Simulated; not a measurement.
# NiSbS: from the listed structure to its properties, part 2 of 4

The task, for NiSbS: find the equilibrium cell and see whether it has a gap, which orbitals make up the states near it and how charge is shared.

DFT r2SCAN, scalar-relativistic, plane waves, PAW.

## (3) A loose first relaxation

The input, input.yaml:

```yaml
crystal:
  lattice:
    - [5.91, 0.0, 0.0]
    - [0.0, 5.91, 0.0]
    - [0.0, 0.0, 5.91]
  atoms:
    - { symbol: Ni, position: [0.976, 0.976, 0.976], spin: 0.16 }
    - { symbol: Ni, position: [0.524, 0.024, 0.476], spin: 0.16 }
    - { symbol: Ni, position: [0.476, 0.524, 0.024], spin: 0.16 }
    - { symbol: Ni, position: [0.024, 0.476, 0.524], spin: 0.16 }
    - { symbol: Sb, position: [0.625, 0.625, 0.625] }
    - { symbol: Sb, position: [0.875, 0.375, 0.125] }
    - { symbol: Sb, position: [0.125, 0.875, 0.375] }
    - { symbol: Sb, position: [0.375, 0.125, 0.875] }
    - { symbol: S, position: [0.39, 0.39, 0.39] }
    - { symbol: S, position: [0.11, 0.61, 0.89] }
    - { symbol: S, position: [0.89, 0.11, 0.61] }
    - { symbol: S, position: [0.61, 0.89, 0.11] }
basis:
  ecutwfc: 500
kpoints:
  mp_grid: { grid: [4, 4, 4] }
hamiltonian:
  xc: r2scan
scf:
  occupations: { method: gaussian, width: 0.1 }
output:
  forces: true
  stress: true
  eigenvalues: true
  populations: true
magnetization:
  spin_polarized: true
relax:
  adjacent_minimum: "off"
  f_tol: 0.05
  max_steps: 80
  cell: { stress_tol: 0.5 }
```

Run with:

```sh
$ dft run input.yaml --threads 8 --pin off --max-ram 22528MiB --backend cpu --events-out ev --progress --plain --runs-dir out
```

The log of the run:

```text
Warning: RAYON_NUM_THREADS=8 ignored (pool sized by the plan → 8); use --threads N
Engine: dft, x86_64-unknown-linux-gnu
Pseudopotentials: kind: paw
Pseudopotential: Ni, paw, valence charge 18, recommended cutoff 500 eV (meta_gga), Ni.paw
Pseudopotential: Sb, paw, valence charge 15, recommended cutoff 500 eV (meta_gga), Sb.paw
Pseudopotential: S, paw, valence charge 6, recommended cutoff 500 eV (meta_gga), S.paw
Functional definition: r2SCAN
  parameter k0 = 0.174
  parameter k1 = 0.065
  parameter a1 = 4.9479
  exchange = r2scan_x(k0 = k0, k1 = k1, a1 = a1)
  correlation = r2scan_c
Crystal: 12 atoms, lattice volume = 206.425 Å³
Basis set: ecut = 500 eV, 5257 PW (Γ), exchange–correlation on 180×180×180 points (64 copies of the dense FFT grid, shifted against one another)
Bands: 94, of which v1, the nominal top of the filled ones, is band 78 counted from 1 (77 counted from 0)
Symmetry: 12 space group operations
Space group: P213 (ITA 198), of the structure as read, at distance tolerance 5.9e-5 Å
Magnetic group: BNS 198.9 (UNI 1511), of the structure as read, at distance tolerance 5.9e-5 Å
k-points: 11 of 64 (time reversal used)
Non-local potential: Ni, projectors of the file, l = 0: 3, l = 1: 2, l = 2: 3, l = 3: 1
Non-local potential: Sb, projectors of the file, l = 0: 2, l = 1: 2, l = 2: 2, l = 3: 2
Non-local potential: S, projectors of the file, l = 0: 2, l = 1: 2, l = 2: 2
PAW form: soft (Blöchl's): semilocal exchange-correlation on the pseudo side does not see the compensation charge
PAW frozen core: Ni, regenerated for the run's functional (the file was generated under x = pbe(κ = 0.804, μ = 0.2195149727645171), c = pbe(β = 0.06672455060314922))
PAW frozen core: Sb, regenerated for the run's functional (the file was generated under x = pbe(κ = 0.804, μ = 0.2195149727645171), c = pbe(β = 0.06672455060314922))
PAW frozen core: S, regenerated for the run's functional (the file was generated under x = pbe(κ = 0.804, μ = 0.2195149727645171), c = pbe(β = 0.06672455060314922))
PAW one-centre angular grid: Ni, 590 points (default); XC on 160 Gauss nodes
PAW one-centre angular grid: Sb, 590 points (default); XC on 160 Gauss nodes
PAW one-centre angular grid: S, 302 points (default); XC on 160 Gauss nodes
Initial density: superposition of atomic densities (chi_scale 0.1, normalization cell, long waves kept (reshape's long-wave potential 0.00 eV rms))
Starting moments: Σ|m| = 0.64 μB on 4 of 12 sites
Initial wavefunctions: pseudopotential atomic-orbital guess
Functional: x = r2scan, c = r2scan; τ floored in thin density (d = 2e-4 eV/Å³)
SCF iter   1: F=—  HF=-52995.724566 eV  |F-HF|=—  |Δ(HF+E_count)|=         —  Δρ=5.90e-2 (↑5.65e-2 ↓5.90e-2)  dr2=2.47e1  dr2_τ=5.60e-2  dr2_m=6.79e-3  M=0.490 μB ∫|m|=0.604 μB  β_m=1.00  ethr=3.10e-3  ⟨swp⟩=5.8  Hψ=7765  notcnv=0  defer=52
Mixer restart at iter 1: flushing history
preconditioner: auto → Kerker (q_TF=auto, 2.604 Å⁻¹)  [metal: Δε(μ)=0.003 eV  Ē_g=8.401 eV  σ=0.100 eV  W_gap=0.02  n_scr=56 (ndim 8)  ℏωp=23.7 eV  f_vac=0.000  D(μ)=6.69/eV (n_scr^D=56)]
spin=Collinear: Kerker preconditioning applied to the charge; magnetization (m = ρ↑ − ρ↓) channel mixes plain (no charge-response kernel on spin).
SCF iter   2: F=—  HF=-53001.934493 eV  |F-HF|=—  |Δ(HF+E_count)|=    6.21e0  Δρ=2.24e-2 (↑2.24e-2 ↓2.21e-2)  dr2=5.46e0  dr2_τ=1.90e-2  dr2_m=1.26e-3  M=0.504 μB ∫|m|=0.689 μB  β_m=1.00  ethr=3.10e-3  ⟨swp⟩=3.0  Hψ=4299  notcnv=0  defer=197  κ⁻¹=1.0e0(r=1)
SCF iter   3: F=—  HF=-53004.152103 eV  |F-HF|=—  |Δ(HF+E_count)|=    2.22e0  Δρ=1.62e-2 (↑1.57e-2 ↓1.62e-2)  dr2=3.42e0  dr2_τ=3.94e-3  dr2_m=4.47e-4  M=0.494 μB ∫|m|=0.721 μB  β_m=1.00  ethr=3.10e-3  ⟨swp⟩=2.2  Hψ=2570  notcnv=0  defer=178  κ⁻¹=2.0e-2(r=2)
SCF iter   4: F=—  HF=-53003.897495 eV  |F-HF|=—  |Δ(HF+E_count)|=   2.55e-1  Δρ=1.16e-2 (↑1.16e-2 ↓1.10e-2)  dr2=4.62e-1  dr2_τ=1.88e-3  dr2_m=8.36e-4  M=0.465 μB ∫|m|=0.734 μB  β_m=1.00  ethr=2.19e-3  ⟨swp⟩=3.0  Hψ=3147  notcnv=0  defer=178  κ⁻¹=2.7e-3(r=3)
SCF iter   5: F=—  HF=-53004.040233 eV  |F-HF|=—  |Δ(HF+E_count)|=   1.43e-1  Δρ=9.19e-3 (↑8.54e-3 ↓9.19e-3)  dr2=3.09e-1  dr2_τ=2.19e-3  dr2_m=4.56e-4  M=0.463 μB ∫|m|=0.686 μB  β_m=1.00  ethr=2.96e-4  ⟨swp⟩=2.1  Hψ=3180  notcnv=0  defer=170  κ⁻¹=1.6e-3(r=4)
SCF iter   6: F=—  HF=-53004.799135 eV  |F-HF|=—  |Δ(HF+E_count)|=   7.59e-1  Δρ=5.12e-3 (↑4.34e-3 ↓5.12e-3)  dr2=1.52e-1  dr2_τ=2.48e-4  dr2_m=3.77e-4  M=0.482 μB ∫|m|=0.685 μB  β_m=1.00  ethr=1.98e-4  ⟨swp⟩=2.0  Hψ=2900  notcnv=0  defer=170  κ⁻¹=1.8e-4(r=5)
SCF iter   7: F=—  HF=-53004.837802 eV  |F-HF|=—  |Δ(HF+E_count)|=         —  Δρ=3.47e-3 (↑2.60e-3 ↓3.47e-3)  dr2=6.50e-2  dr2_τ=1.11e-4  dr2_m=4.31e-4  M=0.501 μB ∫|m|=0.726 μB  β_m=1.00  ethr=9.74e-5  ⟨swp⟩=1.0  Hψ=2398  notcnv=0  defer=170
Mixer restart at iter 7: flushing history
SCF iter   8: F=—  HF=-53004.853302 eV  |F-HF|=—  |Δ(HF+E_count)|=   1.55e-2  Δρ=2.22e-3 (↑1.86e-3 ↓2.22e-3)  dr2=3.31e-2  dr2_τ=1.58e-4  dr2_m=8.76e-5  M=0.508 μB ∫|m|=0.742 μB  β_m=1.00  ethr=4.17e-5  ⟨swp⟩=1.0  Hψ=2068  notcnv=0  defer=170  κ⁻¹=1.0e0(r=1)
SCF iter   9: F=—  HF=-53004.864013 eV  |F-HF|=—  |Δ(HF+E_count)|=   1.07e-2  Δρ=5.65e-4 (↑5.59e-4 ↓5.65e-4)  dr2=2.49e-3  dr2_τ=7.50e-6  dr2_m=2.29e-6  M=0.524 μB ∫|m|=0.777 μB  β_m=1.00  ethr=2.12e-5  ⟨swp⟩=2.0  Hψ=2740  notcnv=0  defer=170  κ⁻¹=8.4e-3(r=2)
SCF iter  10: F=—  HF=-53004.864400 eV  |F-HF|=—  |Δ(HF+E_count)|=   3.86e-4  Δρ=6.20e-4 (↑6.20e-4 ↓5.49e-4)  dr2=1.18e-3  dr2_τ=3.05e-6  dr2_m=3.43e-6  M=0.529 μB ∫|m|=0.790 μB  β_m=1.00  ethr=1.60e-6  ⟨swp⟩=2.0  Hψ=2851  notcnv=0  defer=170  κ⁻¹=3.8e-3(r=3)
SCF iter  11: F=—  HF=-53004.865925 eV  |F-HF|=—  |Δ(HF+E_count)|=   1.53e-3  Δρ=1.91e-4 (↑1.91e-4 ↓1.01e-4)  dr2=1.42e-4  dr2_τ=4.77e-7  dr2_m=1.32e-5  M=0.530 μB ∫|m|=0.794 μB  β_m=1.00  ethr=7.59e-7  ⟨swp⟩=2.0  Hψ=3310  notcnv=0  defer=170  κ⁻¹=4.2e-4(r=4)
SCF iter  12: F=—  HF=-53004.865834 eV  |F-HF|=—  |Δ(HF+E_count)|=   9.15e-5  Δρ=1.63e-4 (↑1.26e-4 ↓1.63e-4)  dr2=1.25e-4  dr2_τ=3.41e-7  dr2_m=9.97e-7  M=0.533 μB ∫|m|=0.800 μB  β_m=1.00  ethr=9.10e-8  ⟨swp⟩=2.0  Hψ=3140  notcnv=0  defer=170  κ⁻¹=2.0e-4(r=5)
SCF iter  13: F=—  HF=-53004.865989 eV  |F-HF|=—  |Δ(HF+E_count)|=   1.56e-4  Δρ=1.31e-4 (↑1.31e-4 ↓1.29e-4)  dr2=1.21e-4  dr2_τ=1.65e-7  dr2_m=2.79e-8  M=0.536 μB ∫|m|=0.810 μB  β_m=1.00  ethr=8.01e-8  ⟨swp⟩=2.0  Hψ=3360  notcnv=0  defer=170  κ⁻¹=6.7e-5(r=6)
SCF iter  14: F=—  HF=-53004.866028 eV  |F-HF|=—  |Δ(HF+E_count)|=   3.89e-5  Δρ=8.27e-5 (↑6.48e-5 ↓8.27e-5)  dr2=2.97e-5  dr2_τ=2.08e-8  dr2_m=1.63e-7  M=0.538 μB ∫|m|=0.814 μB  β_m=1.00  ethr=7.74e-8  ⟨swp⟩=2.0  Hψ=2787  notcnv=0  defer=170  κ⁻¹=6.1e-6(r=7)
SCF iter  15: F=—  HF=-53004.866026 eV  |F-HF|=—  |Δ(HF+E_count)|=   2.29e-6  Δρ=5.29e-5 (↑3.89e-5 ↓5.29e-5)  dr2=1.10e-5  dr2_τ=1.10e-8  dr2_m=9.69e-8  M=0.538 μB ∫|m|=0.814 μB  β_m=1.00  ethr=1.91e-8  ⟨swp⟩=1.0  Hψ=2068  notcnv=0  defer=170  κ⁻¹=1.6e-6(r=8)
SCF iter  16: F=—  HF=-53004.866025 eV  |F-HF|=—  |Δ(HF+E_count)|=   5.07e-7  Δρ=2.15e-5 (↑9.18e-6 ↓2.15e-5)  dr2=1.53e-6  dr2_τ=2.72e-9  dr2_m=8.13e-8  M=0.539 μB ∫|m|=0.816 μB  β_m=1.00  ethr=7.07e-9  ⟨swp⟩=1.0  Hψ=2070  notcnv=0  defer=170  κ⁻¹=2.7e-7(r=8)
SCF iter  17: F=—  HF=-53004.866025 eV  |F-HF|=—  |Δ(HF+E_count)|=   4.97e-8  Δρ=9.13e-6 (↑9.13e-6 ↓7.25e-6)  dr2=3.33e-7  dr2_τ=5.19e-10  dr2_m=2.29e-9  M=0.539 μB ∫|m|=0.817 μB  β_m=1.00  ethr=9.84e-10  ⟨swp⟩=2.0  Hψ=2526  notcnv=0  defer=170  κ⁻¹=1.5e-6(r=8)
SCF iter  18: F=—  HF=-53004.866025 eV  |F-HF|=—  |Δ(HF+E_count)|=   2.23e-7  Δρ=6.54e-6 (↑6.54e-6 ↓3.90e-6)  dr2=1.47e-7  dr2_τ=1.26e-10  dr2_m=3.80e-9  M=0.540 μB ∫|m|=0.817 μB  β_m=1.00  ethr=2.13e-10  ⟨swp⟩=1.0  Hψ=2068  notcnv=0  defer=170  κ⁻¹=1.3e-6(r=8)
SCF iter  19: F=—  HF=-53004.866026 eV  |F-HF|=—  |Δ(HF+E_count)|=   1.18e-7  Δρ=4.11e-6 (↑8.63e-7 ↓4.11e-6)  dr2=2.93e-8  dr2_τ=1.01e-10  dr2_m=6.32e-9  M=0.540 μB ∫|m|=0.817 μB  β_m=1.00  ethr=6.41e-11  ⟨swp⟩=9.9  Hψ=9821  notcnv=0  κ⁻¹=1.2e-6(r=8)
SCF iter  20: F=-53004.866026 eV  HF=-53004.866026 eV  |F-HF|=3.05e-8  |Δ(HF+E_count)|=   6.82e-8  Δρ=7.49e-7 (↑7.49e-7 ↓6.27e-7)  dr2=1.22e-9  dr2_τ=1.65e-11  dr2_m=5.33e-10  M=0.540 μB ∫|m|=0.818 μB  ethr=1.88e-11  ⟨swp⟩=3.0  Hψ=5585  notcnv=0
SCF 1 converged in 20 iterations: F = -53004.866026 eV  dr2 = 1.22e-9
relax step   1: F+E_penalty+E_count = -53004.86602569 eV  Δ(F+E_penalty+E_count) = +0.000e0 eV  max|allowed force component| = 6.424e-1 eV/Å  Δτ_max = 0.0000 Å  P = +2.707 GPa  Ω = 206.425 Å³  (20 SCF iters, dr2 threshold 1.00e-7 eV, accepted)
[... 34 lines left out ...]
relax step   2: F+E_penalty+E_count = -53005.13105451 eV  Δ(F+E_penalty+E_count) = -2.650e-1 eV  max|allowed force component| = 1.787e-1 eV/Å  Δτ_max = 0.1191 Å  P = +0.015 GPa  Ω = 208.991 Å³  energy of the carried Pulay correction = -1.041e-3 eV  (25 SCF iters, dr2 threshold 1.20e-6 eV, accepted)
[... 23 lines left out ...]
relax step   3: F+E_penalty+E_count = -53005.16687285 eV  Δ(F+E_penalty+E_count) = -3.582e-2 eV  max|allowed force component| = 4.626e-2 eV/Å  Δτ_max = 0.0710 Å  P = +0.819 GPa  Ω = 207.086 Å³  energy of the carried Pulay correction = -2.696e-4 eV  (17 SCF iters, dr2 threshold 1.20e-6 eV, accepted)
[... 17 lines left out ...]
relax step   4: F+E_penalty+E_count = -53005.17309098 eV  Δ(F+E_penalty+E_count) = -6.218e-3 eV  max|allowed force component| = 1.342e-2 eV/Å  Δτ_max = 0.0155 Å  P = -0.157 GPa  Ω = 209.017 Å³  energy of the carried Pulay correction = -1.052e-3 eV  (11 SCF iters, dr2 threshold 1.20e-6 eV, accepted)
[... 18 lines left out ...]
relax step   5: F+E_penalty+E_count = -53005.17414798 eV  Δ(F+E_penalty+E_count) = -1.057e-3 eV  max|allowed force component| = 1.351e-2 eV/Å  Δτ_max = 0.0000 Å  P = -0.153 GPa  Ω = 209.017 Å³  stress off target by 1.53e-1 GPa  SCF on the basis re-selected at this cell (its energy is not comparable with the rows above)  (12 SCF iters)
basis re-selected at this cell: Δ(F+E_penalty+E_count) = -1.057e-3 eV, ΔP = +0.004 GPa vs the last step (what re-selecting the basis moved, of the pressure what is left beyond the Pulay correction that the steps carried, after the strain that the cell walked since its last selection, with what the two solves' SCF thresholds leave and, on support functions, any second-order correction that the steps lacked; it is no measure of the basis error at this ecutwfc). This SCF's stress stands 1.53e-1 GPa from its target on what of the cell is left free (relax.cell.stress_tol is 5.00e-1 GPa) and its largest allowed force component is 1.35e-2 eV/Å (relax.f_tol is 5.00e-2 eV/Å): within both
SCF converged after 12 iterations
Stability not checked: this state was not tested for a lower state beside it, because the mixer in use, unlike msr1, does not test its closes by its own steps (another_mixer; see scf.mixing.algorithm and scf.lower_state_search)
Magnetization: -0.0006 μB (77.9997 up, 78.0003 down)
Absolute magnetization: 0.0009 μB (∫|ρ↑−ρ↓|, with the PAW one-centre terms)
Spin contamination: 0.0000 ħ² per cell (⟨S²⟩ above its minimum at these occupations)
Per-site moments (μB) at R_I (Å): [(-0.00015067802206545074, 0.9832062870063935), (-0.00015067802206478485, 0.9832062870063935), (-0.0001506780220652056, 0.9832062870063937), (-0.00015067802206550197, 0.9832062870063935), (9.862637220869398e-6, 1.0449976726909305), (9.862637220767324e-6, 1.0449976726909305), (9.862637220990443e-6, 1.0449976726909305), (9.86263722080761e-6, 1.0449976726909305), (-1.8811916648490805e-5, 0.9832062870063939), (-1.8811916648140923e-5, 0.9832062870063935), (-1.8811916648113354e-5, 0.9832062870063935), (-1.8811916648279525e-5, 0.9832062870063935)]
Free energy (F): -53005.174148 eV
Harris-Foulkes:  -53005.174148 eV  (|F-HF|=5.38e-10)
Internal energy: -53005.150548 eV  (E = F + TS)
E sigma→0 (E₀):  -53005.162348 eV
Entropy (-TS):   -0.023600 eV (-1.967 meV/atom)
Fermi energy:    12.738216 eV
--- Per-component energies (eV) ---
  E_band       = -2077.005370
  E_kinetic    = 2391.395870
  E_local      = -24392.802888  (includes V_loc(G=0)·N_el)
  E_nonlocal   = 4143.529418
  E_hartree    = 10639.254529
  E_xc         = -1193.105929
  E_vxc        = -1257.784370  (∫ρ·V_xc dr)
  E_paw        = -27438.330487  (= ΣΔE_a)
  E_vpaw       = -4318.753115  (= ΣTr[D̂ρ^β])
  E_aug_tail   = 0.000954  (compensation charges beyond the density's cutoff)
  E_vtau       = 78.899418  (kinetic-family band-sum trace: ∫τ·v_τ [+ j·A + Jᵃ·Aᵃ] dr)
  E_ewald      = -17155.476821
  E_core_change = 0.384807  (= ΣΔE_core)
  E_smearing   = -0.023600  (= −TS)
  E_closure    = -0.000000  (closes the sum)
  Σ components = -53005.174148   (vs F -53005.174148, Δ=0.00e0)
--- Forces (eV/Å), atoms counted from 1 ---
  atom   1  Ni     0.01351187     0.01351187     0.01351187
  atom   2  Ni    -0.01351187    -0.01351187     0.01351187
  atom   3  Ni     0.01351187    -0.01351187    -0.01351187
  atom   4  Ni    -0.01351187     0.01351187    -0.01351187
  atom   5  Sb    -0.00568982    -0.00568982    -0.00568982
  atom   6  Sb     0.00568982     0.00568982    -0.00568982
  atom   7  Sb    -0.00568982     0.00568982     0.00568982
  atom   8  Sb     0.00568982    -0.00568982     0.00568982
  atom   9  S      0.00054409     0.00054409     0.00054409
  atom  10  S     -0.00054409    -0.00054409     0.00054409
  atom  11  S      0.00054409    -0.00054409    -0.00054409
  atom  12  S     -0.00054409     0.00054409    -0.00054409
  max |Σ_I F_I| component: 4.92e-17 eV/Å
--- Stress (GPa, compression-positive) ---
       -0.152796       0.000000       0.000000
        0.000000      -0.152796       0.000000
       -0.000000       0.000000      -0.152796
  P = ⅓ Tr σ = -0.1528 GPa (-1.528 kbar)
--- Band table (eV; the first three rows and the last of 22) ---
  k-point 0 ↑: bands = ["-94.3633", "-94.3633", "-94.3633", "-94.3633", "-53.3068", "-53.3068", "-53.3068", "-53.3066", "-53.3066", "-53.3066", "-53.3066", "-53.3066", "-53.2792", "-53.2791", "-53.2791", "-53.2791", "-17.5967", "-17.5874", "-17.5874", "-17.5874", "-17.5417", "-17.5417", "-17.5417", "-17.5336", "-17.5336", "-17.5243", "-17.5243", "-17.5243", "-17.4451", "-17.4451", "-17.4451", "-17.4318", "-17.4318", "-17.4318", "-17.4173", "-17.4173", "-3.0814", "-1.4996", "-1.4996", "-1.4996", "2.6427", "2.6427", "2.6427", "3.2457", "6.5381", "6.5381", "6.5381", "7.3775", "7.3775", "7.3775", "7.7852", "7.7852", "8.0027", "8.0027", "8.0027", "8.9622", "8.9871", "8.9871", "8.9871", "9.5832", "9.5832", "10.4033", "10.4033", "10.4033", "10.5514", "10.5514", "10.5514", "10.5813", "10.5813", "10.7408", "10.8754", "10.8754", "10.8754", "11.2340", "11.2340", "11.2340", "12.1466", "12.1466", "12.1466", "13.7938", "14.4116", "14.4116", "14.4116", "15.5295", "15.5295", "16.5000", "16.5000", "16.5000", "19.0997", "19.0997", "19.0997", "19.5002", "19.8509", "19.8509"]
[... 3 lines left out ...]
--- Relaxed structure (4 steps of the walk, 4 accepted, 1 SCFs on fresh bases) ---
  F+E_penalty+E_count = -53005.17414798 eV   max|allowed force component| = 1.351e-2 eV/Å   (the final SCF, on the basis selected at the relaxed cell)
  cell:  # Å, volume = 209.0175 Å³
    - [5.934637704917532, 2.1382117680737565e-49, -1.7975346147614202e-33]
    - [-2.5679065925163135e-34, 5.934637704917532, -1.2839532962581573e-33]
    - [-2.311115933264683e-33, -1.2839532962581573e-33, 5.934637704917532]
  atoms:
    - { symbol: Ni, position: [0.9828245216311127, 0.9828245216311127, 0.9828245216311127] }
    - { symbol: Ni, position: [0.5171754783688871, 0.017175478368887085, 0.48282452163111284] }
    - { symbol: Ni, position: [0.48282452163111284, 0.5171754783688871, 0.017175478368887085] }
    - { symbol: Ni, position: [0.017175478368887085, 0.48282452163111284, 0.5171754783688871] }
    - { symbol: Sb, position: [0.6275600667676288, 0.6275600667676288, 0.6275600667676288] }
    - { symbol: Sb, position: [0.8724399332323712, 0.3724399332323712, 0.12756006676762882] }
    - { symbol: Sb, position: [0.12756006676762882, 0.8724399332323712, 0.3724399332323712] }
    - { symbol: Sb, position: [0.3724399332323712, 0.12756006676762882, 0.8724399332323712] }
    - { symbol: S, position: [0.3811056920806647, 0.3811056920806647, 0.3811056920806647] }
    - { symbol: S, position: [0.11889430791933524, 0.6188943079193352, 0.8811056920806647] }
    - { symbol: S, position: [0.8811056920806647, 0.11889430791933527, 0.6188943079193352] }
    - { symbol: S, position: [0.6188943079193352, 0.8811056920806647, 0.11889430791933527] }
--- Löwdin populations: 12 sites ---
  site symbol       q [e]    m [muB]
     0     Ni     17.4969    -0.0001
     1     Ni     17.4969    -0.0001
     2     Ni     17.4969    -0.0001
     3     Ni     17.4969    -0.0001
     4     Sb     14.7431     0.0000
     5     Sb     14.7431     0.0000
     6     Sb     14.7431     0.0000
     7     Sb     14.7431     0.0000
     8      S      6.4650    -0.0000
     9      S      6.4650    -0.0000
    10      S      6.4650    -0.0000
    11      S      6.4650    -0.0000
  spilling = 0.007565 (of n_electrons = 156.000000)
```

It took 6.9 min on 8 threads of an x86-64 CPU, shared host; peak memory 1.8 GiB.

The steps of the relaxation:

```
step  E - E(step 1) (eV/cell)  largest force component (eV/Å)  pressure (GPa)  volume (Å³)
   1                   0.0000                          0.6424            2.71       206.43
   2                  -0.2650                          0.1787            0.02       208.99
   3                  -0.3008                          0.0463            0.82       207.09
   4                  -0.3071                          0.0134           -0.16       209.02
   5                  -0.3081                          0.0135           -0.15       209.02
```

Step 1 is the start. Step 5 repeats the geometry before it on a plane-wave basis chosen anew for that cell, so its energy need not be comparable with the rows above.

|  | before | after | change |
| --- | --- | --- | --- |
| a (Å) | 5.910 | 5.935 | +0.4 % |
| b (Å) | 5.910 | 5.935 | +0.4 % |
| c (Å) | 5.910 | 5.935 | +0.4 % |
| volume (Å³/atom) | 17.20 | 17.42 | +1.3 % |
| shortest distance (Å) | 2.359 | 2.384 | +1.0 % |
| space group (0.01 Å) | P2_13 | P2_13 | same |

Forces and stress were held to the start's 12 operations: a distortion of lower symmetry was not tested.

By site:

| atom | Löwdin electrons |
| --- | --- |
| Ni1 | 17.50 |
| Ni2 | 17.50 |
| Ni3 | 17.50 |
| Ni4 | 17.50 |
| Sb5 | 14.74 |
| Sb6 | 14.74 |
| Sb7 | 14.74 |
| Sb8 | 14.74 |
| S9 | 6.46 |
| S10 | 6.46 |
| S11 | 6.46 |
| S12 | 6.46 |

The Löwdin counts miss 1.18 of the 156 electrons, which the atomic orbitals do not span, so they are no charges.

[end of part 2 of 4]
